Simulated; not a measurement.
**MnPt3: magnetic states**

The task, for MnPt3: find which magnetic order is lowest.

Computed with an electronic-structure code (DFT r2SCAN, scalar-relativistic, plane waves, PAW, unless a step's input says otherwise).

1 further run of the same task is left out (set aside as unsound or not needed). Runs told in other sessions of the task aren't counted.

## Step 1: The system as given

It takes space group Pm-3m (No. 221, cubic). The conventional cell has a = 3.897 Å, b = 3.897 Å, c = 3.897 Å, α = 90.00°, β = 90.00°, γ = 90.00°. Mn (site symmetry m-3m) has 12 Pt at 2.76 Å in its first shell of neighbours. Pt (site symmetry 4/mmm) has 4 Mn at 2.76 Å and 8 Pt at 2.76 Å in its first shell of neighbours.

Coordinates:

```
Mn Pt
1.0
     3.89700    0.00000    0.00000
     0.00000    3.89700    0.00000
     0.00000    0.00000    3.89700
Mn Pt
1 3
Direct
  0.00000 0.00000 0.00000
  0.00000 0.50000 0.50000
  0.50000 0.00000 0.50000
  0.50000 0.50000 0.00000
```

The structure comes from the Crystallography Open Database; it is used as listed.

## Step 2: The base input

File input.yaml:

```yaml
crystal:
  lattice:
    - [3.897, 0.0, 0.0]
    - [0.0, 3.897, 0.0]
    - [0.0, 0.0, 3.897]
  atoms:
    - { symbol: Mn, position: [0.0, 0.0, 0.0], spin: 4.45 }
    - { symbol: Pt, position: [0.0, 0.5, 0.5], spin: 0.27 }
    - { symbol: Pt, position: [0.5, 0.0, 0.5], spin: 0.27 }
    - { symbol: Pt, position: [0.5, 0.5, 0.0], spin: 0.27 }
basis:
  ecutwfc: 500
kpoints:
  mp_grid: { grid: [12, 12, 12] }
hamiltonian:
  xc: r2scan
scf:
  occupations: { method: gaussian, width: 0.1 }
output:
  forces: true
  stress: true
  eigenvalues: true
  populations: true
magnetization:
  spin_polarized: true
```


## Step 3: Relaxation, start: no spin polarisation

File input.yaml:

```yaml
crystal:
  lattice:
    - [3.897, 0.0, 0.0]
    - [0.0, 3.897, 0.0]
    - [0.0, 0.0, 3.897]
  atoms:
    - { symbol: Mn, position: [0.0, 0.0, 0.0] }
    - { symbol: Pt, position: [0.0, 0.5, 0.5] }
    - { symbol: Pt, position: [0.5, 0.0, 0.5] }
    - { symbol: Pt, position: [0.5, 0.5, 0.0] }
basis:
  ecutwfc: 500
kpoints:
  mp_grid: { grid: [12, 12, 12] }
hamiltonian:
  xc: r2scan
scf:
  occupations: { method: gaussian, width: 0.1 }
  lower_state_search: "off"
output:
  forces: true
  stress: true
  eigenvalues: true
  write_density: true
  write_potential: true
  elf: true
  volumetric_format: npy
relax:
  adjacent_minimum: "off"
  f_tol: 0.01
  max_steps: 60
  cell: { stress_tol: 0.05 }
```

Launch:

```
$ dft run input.yaml --threads 1 --pin off --max-ram 2560MiB --backend cpu --events-out ev --progress --plain --runs-dir out
```

The log of the run:

```text
Warning: RAYON_NUM_THREADS=1 ignored (pool sized by the plan → 1); use --threads N
Engine: dft, x86_64-unknown-linux-gnu
Pseudopotentials: kind: paw
Pseudopotential: Mn, paw, valence charge 15, recommended cutoff 500 eV (meta_gga), Mn.paw
Pseudopotential: Pt, paw, valence charge 18, recommended cutoff 500 eV (meta_gga), Pt.paw
Functional definition: r2SCAN
  parameter k0 = 0.174
  parameter k1 = 0.065
  parameter a1 = 4.9479
  exchange = r2scan_x(k0 = k0, k1 = k1, a1 = a1)
  correlation = r2scan_c
Crystal: 4 atoms, lattice volume = 59.182 Å³
Basis set: ecut = 500 eV, 1503 PW (Γ), exchange–correlation on 120×120×120 points (64 copies of the dense FFT grid, shifted against one another)
Bands: 42, of which v1, the nominal top of the filled ones, is band 35 counted from 1 (34 counted from 0)
Symmetry: 48 space group operations
Space group: Pm-3m (ITA 221), of the structure as read, at distance tolerance 3.9e-5 Å
k-points: 84 of 1728
Non-local potential: Mn, projectors of the file, l = 0: 3, l = 1: 2, l = 2: 3, l = 3: 1
Non-local potential: Pt, projectors of the file, l = 0: 3, l = 1: 2, l = 2: 2, l = 3: 1
PAW form: soft (Blöchl's): semilocal exchange-correlation on the pseudo side does not see the compensation charge
PAW frozen core: Mn, regenerated for the run's functional (the file was generated under x = pbe(κ = 0.804, μ = 0.2195149727645171), c = pbe(β = 0.06672455060314922))
PAW frozen core: Pt, regenerated for the run's functional (the file was generated under x = pbe(κ = 0.804, μ = 0.2195149727645171), c = pbe(β = 0.06672455060314922))
PAW one-centre angular grid: Mn, 590 points (default); XC on 160 Gauss nodes
PAW one-centre angular grid: Pt, 590 points (default); XC on 160 Gauss nodes
Initial density: superposition of atomic densities (neutral atoms: chi_scale 0, normalization atom), corrected by the library's trained network
Initial wavefunctions: pseudopotential atomic-orbital guess
Functional: x = r2scan, c = r2scan; τ floored in thin density (d = 2e-4 eV/Å³)
SCF iter   1: F=-41512.062648 eV  HF=-41513.674894 eV  |F-HF|=1.61e0  |Δ(HF+E_count)|=         —  Δρ=4.65e-2  dr2=1.78e0  dr2_τ=6.79e-2  ethr=1.77e-3  ⟨swp⟩=5.6  Hψ=12643  notcnv=0
preconditioner: auto → Kerker (q_TF=auto, 2.799 Å⁻¹)  [metal: Δε(μ)=0.005 eV  Ē_g=7.173 eV  σ=0.100 eV  W_gap=0.03  n_scr=26 (ndim 8)  ℏωp=29.4 eV  f_vac=0.000  D(μ)=9.05/eV (n_scr^D=146)]
SCF iter   2: F=-41495.040109 eV  HF=-41514.502505 eV  |F-HF|=1.95e1  |Δ(HF+E_count)|=   8.28e-1  Δρ=1.69e-1  dr2=2.06e1  dr2_τ=4.89e-1  ethr=1.77e-3  ⟨swp⟩=2.4  Hψ=6857  notcnv=0  defer=122  recentre
SCF iter   3: F=-41513.638898 eV  HF=-41513.674544 eV  |F-HF|=3.56e-2  |Δ(HF+E_count)|=   8.28e-1  Δρ=9.94e-3  dr2=5.33e-2  dr2_τ=1.54e-3  ethr=1.77e-3  ⟨swp⟩=2.2  Hψ=5212  notcnv=0  defer=98
SCF iter   4: F=-41513.643559 eV  HF=-41513.681167 eV  |F-HF|=3.76e-2  |Δ(HF+E_count)|=   6.62e-3  Δρ=1.05e-2  dr2=5.01e-2  dr2_τ=1.62e-3  ethr=7.73e-5  ⟨swp⟩=1.1  Hψ=4452  notcnv=0  defer=108
SCF iter   5: F=-41513.672664 eV  HF=-41513.683274 eV  |F-HF|=1.06e-2  |Δ(HF+E_count)|=   2.11e-3  Δρ=4.39e-3  dr2=1.27e-2  dr2_τ=4.00e-4  ethr=7.26e-5  ⟨swp⟩=2.0  Hψ=4243  notcnv=0  defer=108
SCF iter   6: F=-41513.674277 eV  HF=-41513.683998 eV  |F-HF|=9.72e-3  |Δ(HF+E_count)|=   7.24e-4  Δρ=3.94e-3  dr2=1.03e-2  dr2_τ=1.07e-4  ethr=1.84e-5  ⟨swp⟩=1.0  Hψ=3745  notcnv=0  defer=108
SCF iter   7: F=-41513.683576 eV  HF=-41513.683727 eV  |F-HF|=1.51e-4  |Δ(HF+E_count)|=   2.70e-4  Δρ=7.02e-4  dr2=2.50e-4  dr2_τ=1.52e-5  ethr=1.50e-5  ⟨swp⟩=1.0  Hψ=3745  notcnv=0  defer=108
SCF iter   8: F=-41513.683758 eV  HF=-41513.683759 eV  |F-HF|=1.60e-6  |Δ(HF+E_count)|=   3.21e-5  Δρ=2.46e-4  dr2=1.36e-5  dr2_τ=2.33e-7  ethr=3.62e-7  ⟨swp⟩=1.1  Hψ=3758  notcnv=0  defer=108
SCF iter   9: F=-41513.683770 eV  HF=-41513.683774 eV  |F-HF|=3.80e-6  |Δ(HF+E_count)|=   1.45e-5  Δρ=7.31e-5  dr2=4.01e-6  dr2_τ=7.46e-8  ethr=1.97e-8  ⟨swp⟩=2.0  Hψ=6045  notcnv=0  defer=108
SCF iter  10: F=-41513.683774 eV  HF=-41513.683774 eV  |F-HF|=5.20e-8  |Δ(HF+E_count)|=   1.02e-7  Δρ=1.13e-5  dr2=8.59e-8  dr2_τ=1.64e-9  ethr=1.45e-10  ⟨swp⟩=11.1  Hψ=25764  notcnv=0
SCF 1 converged in 10 iterations: F = -41513.683774 eV  dr2 = 8.59e-8
relax step   1: F+E_penalty+E_count = -41513.68377376 eV  Δ(F+E_penalty+E_count) = +0.000e0 eV  max|allowed force component| = 4.802e-28 eV/Å  Δτ_max = 0.0000 Å  P = -10.865 GPa  Ω = 59.182 Å³  (10 SCF iters, dr2 threshold 1.00e-7 eV, accepted)
[... 17 lines left out ...]
relax step   2: F+E_penalty+E_count = -41513.56146831 eV  Δ(F+E_penalty+E_count) = +1.223e-1 eV  max|allowed force component| = 2.002e-29 eV/Å  Δτ_max = 0.0000 Å  P = +20.977 GPa  Ω = 53.136 Å³  energy of the carried Pulay correction = +2.917e-3 eV  (11 SCF iters, dr2 threshold 4.00e-7 eV, rejected (line search))
[... 18 lines left out ...]
relax step   3: F+E_penalty+E_count = -41513.77323380 eV  Δ(F+E_penalty+E_count) = -8.946e-2 eV  max|allowed force component| = 6.968e-30 eV/Å  Δτ_max = 0.0000 Å  P = -1.566 GPa  Ω = 56.970 Å³  energy of the carried Pulay correction = +1.032e-3 eV  (14 SCF iters, accepted)
[... 12 lines left out ...]
relax step   4: F+E_penalty+E_count = -41513.77498135 eV  Δ(F+E_penalty+E_count) = -1.748e-3 eV  max|allowed force component| = 4.339e-29 eV/Å  Δτ_max = 0.0000 Å  P = -0.023 GPa  Ω = 56.650 Å³  energy of the carried Pulay correction = +1.184e-3 eV  (8 SCF iters, dr2 threshold 4.00e-7 eV, accepted)
[... 12 lines left out ...]
relax step   5: F+E_penalty+E_count = -41513.77392586 eV  Δ(F+E_penalty+E_count) = +1.055e-3 eV  max|allowed force component| = 3.826e-29 eV/Å  Δτ_max = 0.0000 Å  P = -0.041 GPa  Ω = 56.650 Å³  stress off target by 4.10e-2 GPa  SCF on the basis re-selected at this cell (its energy is not comparable with the rows above)  (8 SCF iters)
basis re-selected at this cell: Δ(F+E_penalty+E_count) = +1.055e-3 eV, ΔP = -0.018 GPa vs the last step (what re-selecting the basis moved, of the pressure what is left beyond the Pulay correction that the steps carried, after the strain that the cell walked since its last selection, with what the two solves' SCF thresholds leave and, on support functions, any second-order correction that the steps lacked; it is no measure of the basis error at this ecutwfc). This SCF's stress stands 4.10e-2 GPa from its target on what of the cell is left free (relax.cell.stress_tol is 5.00e-2 GPa) and its largest allowed force component is 3.83e-29 eV/Å (relax.f_tol is 1.00e-2 eV/Å): within both
SCF converged after 8 iterations
Free energy (F): -41513.773926 eV
Harris-Foulkes:  -41513.773926 eV  (|F-HF|=7.28e-12)
Internal energy: -41513.733426 eV  (E = F + TS)
E sigma→0 (E₀):  -41513.753676 eV
Entropy (-TS):   -0.040500 eV (-10.125 meV/atom)
Fermi energy:    22.637894 eV
--- Per-component energies (eV) ---
  E_band       = -634.098836
  E_kinetic    = 2221.463084
  E_local      = -6027.721994  (includes V_loc(G=0)·N_el)
  E_nonlocal   = 845.400473
  E_hartree    = 2317.411119
  E_xc         = -862.483263
  E_vxc        = -1177.942919  (∫ρ·V_xc dr)
  E_paw        = -29748.060619  (= ΣΔE_a)
  E_vpaw       = -1206.160417  (= ΣTr[D̂ρ^β])
  E_aug_tail   = 0.000443  (compensation charges beyond the density's cutoff)
  E_vtau       = 76.040062  (kinetic-family band-sum trace: ∫τ·v_τ [+ j·A + Jᵃ·Aᵃ] dr)
  E_ewald      = -10258.765143
  E_core_change = -0.977526  (= ΣΔE_core)
  E_smearing   = -0.040500  (= −TS)
  E_closure    = -0.000000  (closes the sum)
  Σ components = -41513.773926   (vs F -41513.773926, Δ=0.00e0)
--- Forces (eV/Å), atoms counted from 1 ---
  atom   1  Mn    -0.00000000     0.00000000     0.00000000
  atom   2  Pt    -0.00000000     0.00000000     0.00000000
  atom   3  Pt    -0.00000000     0.00000000    -0.00000000
  atom   4  Pt    -0.00000000     0.00000000    -0.00000000
  max |Σ_I F_I| component: 8.26e-29 eV/Å
--- Stress (GPa, compression-positive) ---
       -0.040964      -0.000000      -0.000000
        0.000000      -0.040964       0.000000
       -0.000000       0.000000      -0.040964
  P = ⅓ Tr σ = -0.0410 GPa (-0.410 kbar)
--- Band table (eV; the first three rows and the last of 84) ---
  k-point 0: bands = ["-78.4013", "-78.3500", "-78.3500", "-59.6902", "-32.2211", "-32.2211", "-32.2211", "-31.9290", "-31.9290", "-31.9290", "-31.7916", "-31.7916", "-31.7916", "-27.1649", "-27.1649", "-27.1649", "12.0118", "14.7471", "15.6537", "15.6537", "15.7058", "15.7058", "15.7058", "19.1583", "19.1583", "19.1583", "21.0749", "21.0749", "22.5139", "23.0859", "23.0859", "23.0948", "23.0948", "23.0948", "23.6832", "23.6832", "23.6832", "24.4779", "24.4779", "24.4779", "31.9464", "31.9464"]
[... 3 lines left out ...]
--- Relaxed structure (4 steps of the walk, 3 accepted, 1 SCFs on fresh bases) ---
  F+E_penalty+E_count = -41513.77392586 eV   max|allowed force component| = 3.826e-29 eV/Å   (the final SCF, on the basis selected at the relaxed cell)
  cell:  # Å, volume = 56.6503 Å³
    - [3.840614589607903, 8.185202263645752e-34, -5.617295671129438e-34]
    - [3.0493890786131233e-34, 3.840614589607903, 0.0]
    - [-4.33334237487128e-34, 0.0, 3.840614589607903]
  atoms:
    - { symbol: Mn, position: [5.215839405237756e-46, 2.692197179543727e-48, -2.1537577436349804e-47] }
    - { symbol: Pt, position: [-1.6011998825220326e-46, 0.49999999999999994, 0.49999999999999994] }
    - { symbol: Pt, position: [0.49999999999999994, -3.476732334887928e-47, 0.49999999999999994] }
    - { symbol: Pt, position: [0.49999999999999994, 0.49999999999999994, -1.404805131624458e-47] }
```

It took 77 s on 1 thread of Intel Xeon 6975P-C (Granite Rapids), shared host; peak memory 0.64 GiB.

Relaxation path:

```csv
step,energy from step 1 (eV/cell),largest force component (eV/Å),pressure (GPa),volume (Å³)
1,0.0000,0.0000,-10.87,59.18
2,0.1223,0.0000,20.98,53.14
3,-0.0895,0.0000,-1.57,56.97
4,-0.0912,0.0000,-0.02,56.65
5,-0.0902,0.0000,-0.04,56.65
```

Step 1 is the start. Step 5 repeats the geometry before it on a plane-wave basis chosen anew for that cell, so its energy need not be comparable with the rows above. Step 2 was tried and not accepted.

|  | before | after | change |
| --- | --- | --- | --- |
| a (Å) | 3.897 | 3.841 | -1.4 % |
| b (Å) | 3.897 | 3.841 | -1.4 % |
| c (Å) | 3.897 | 3.841 | -1.4 % |
| volume (Å³/atom) | 14.80 | 14.16 | -4.3 % |
| shortest distance (Å) | 2.756 | 2.716 | -1.4 % |
| space group (0.01 Å) | Pm-3m | Pm-3m | same |

The run keeps the 48 symmetry operations of the start, so it could not have lowered the symmetry.

Density in a lattice plane of the grid's cell (edges 3.84 and 3.84 Å, at 0.000 of the third edge), which holds Mn and Pt.

Ten even steps from '0' (0.15 e/Å³) to '9' (28.41 e/Å³):
```
864200000000000000000246
432100000000000000000123
110000000000000000000001
000000000000000000000000
000000000000000000000000
000000000000000000000000
000000000011111000000000
000000001122322110000000
000000001233333210000000
000000001233433210000000
000000001233333210000000
000000001122322110000000
000000000011111000000000
000000000000000000000000
000000000000000000000000
000000000000000000000000
110000000000000000000001
432100000000000000000123
864200000000000000000246
985310000000000000001358
```
Columns run along the first of these edges and rows up along the second, over one cell in 24 and 20 even steps from the bottom left corner. Atoms in the plane (fractional): Mn at (0.00, 1.00), Pt at (0.50, 0.50).

ELF in the same plane.

Values, 12 rows by 12 columns:
```
0.81 0.67 0.37 0.15 0.18 0.19 0.18 0.19 0.18 0.15 0.37 0.67
0.52 0.37 0.17 0.19 0.27 0.26 0.25 0.26 0.27 0.19 0.17 0.37
0.19 0.15 0.19 0.33 0.32 0.34 0.38 0.34 0.32 0.33 0.19 0.15
0.15 0.18 0.27 0.32 0.41 0.55 0.61 0.55 0.41 0.32 0.27 0.18
0.16 0.19 0.26 0.34 0.55 0.66 0.68 0.66 0.55 0.34 0.26 0.19
0.15 0.18 0.25 0.38 0.61 0.68 0.66 0.68 0.61 0.38 0.25 0.18
0.16 0.19 0.26 0.34 0.55 0.66 0.68 0.66 0.55 0.34 0.26 0.19
0.15 0.18 0.27 0.32 0.41 0.55 0.61 0.55 0.41 0.32 0.27 0.18
0.19 0.15 0.19 0.33 0.32 0.34 0.38 0.34 0.32 0.33 0.19 0.15
0.52 0.37 0.17 0.19 0.27 0.26 0.25 0.26 0.27 0.19 0.17 0.37
0.81 0.67 0.37 0.15 0.18 0.19 0.18 0.19 0.18 0.15 0.37 0.67
0.90 0.81 0.52 0.19 0.15 0.16 0.15 0.16 0.15 0.19 0.52 0.81
```
Columns run along the first of these edges and rows up along the second, over one cell in 12 and 12 even steps from the bottom left corner. Atoms in the plane (fractional): Mn at (0.00, 1.00), Pt at (0.50, 0.50).

Both are smooth fields of the valence electrons: close to the nuclei they are not physical.

Result: -10378.4384 eV/atom at zero smearing, volume 14.16 Å³/atom and no gap on the mesh.

(Continued in part 2 of 3.)
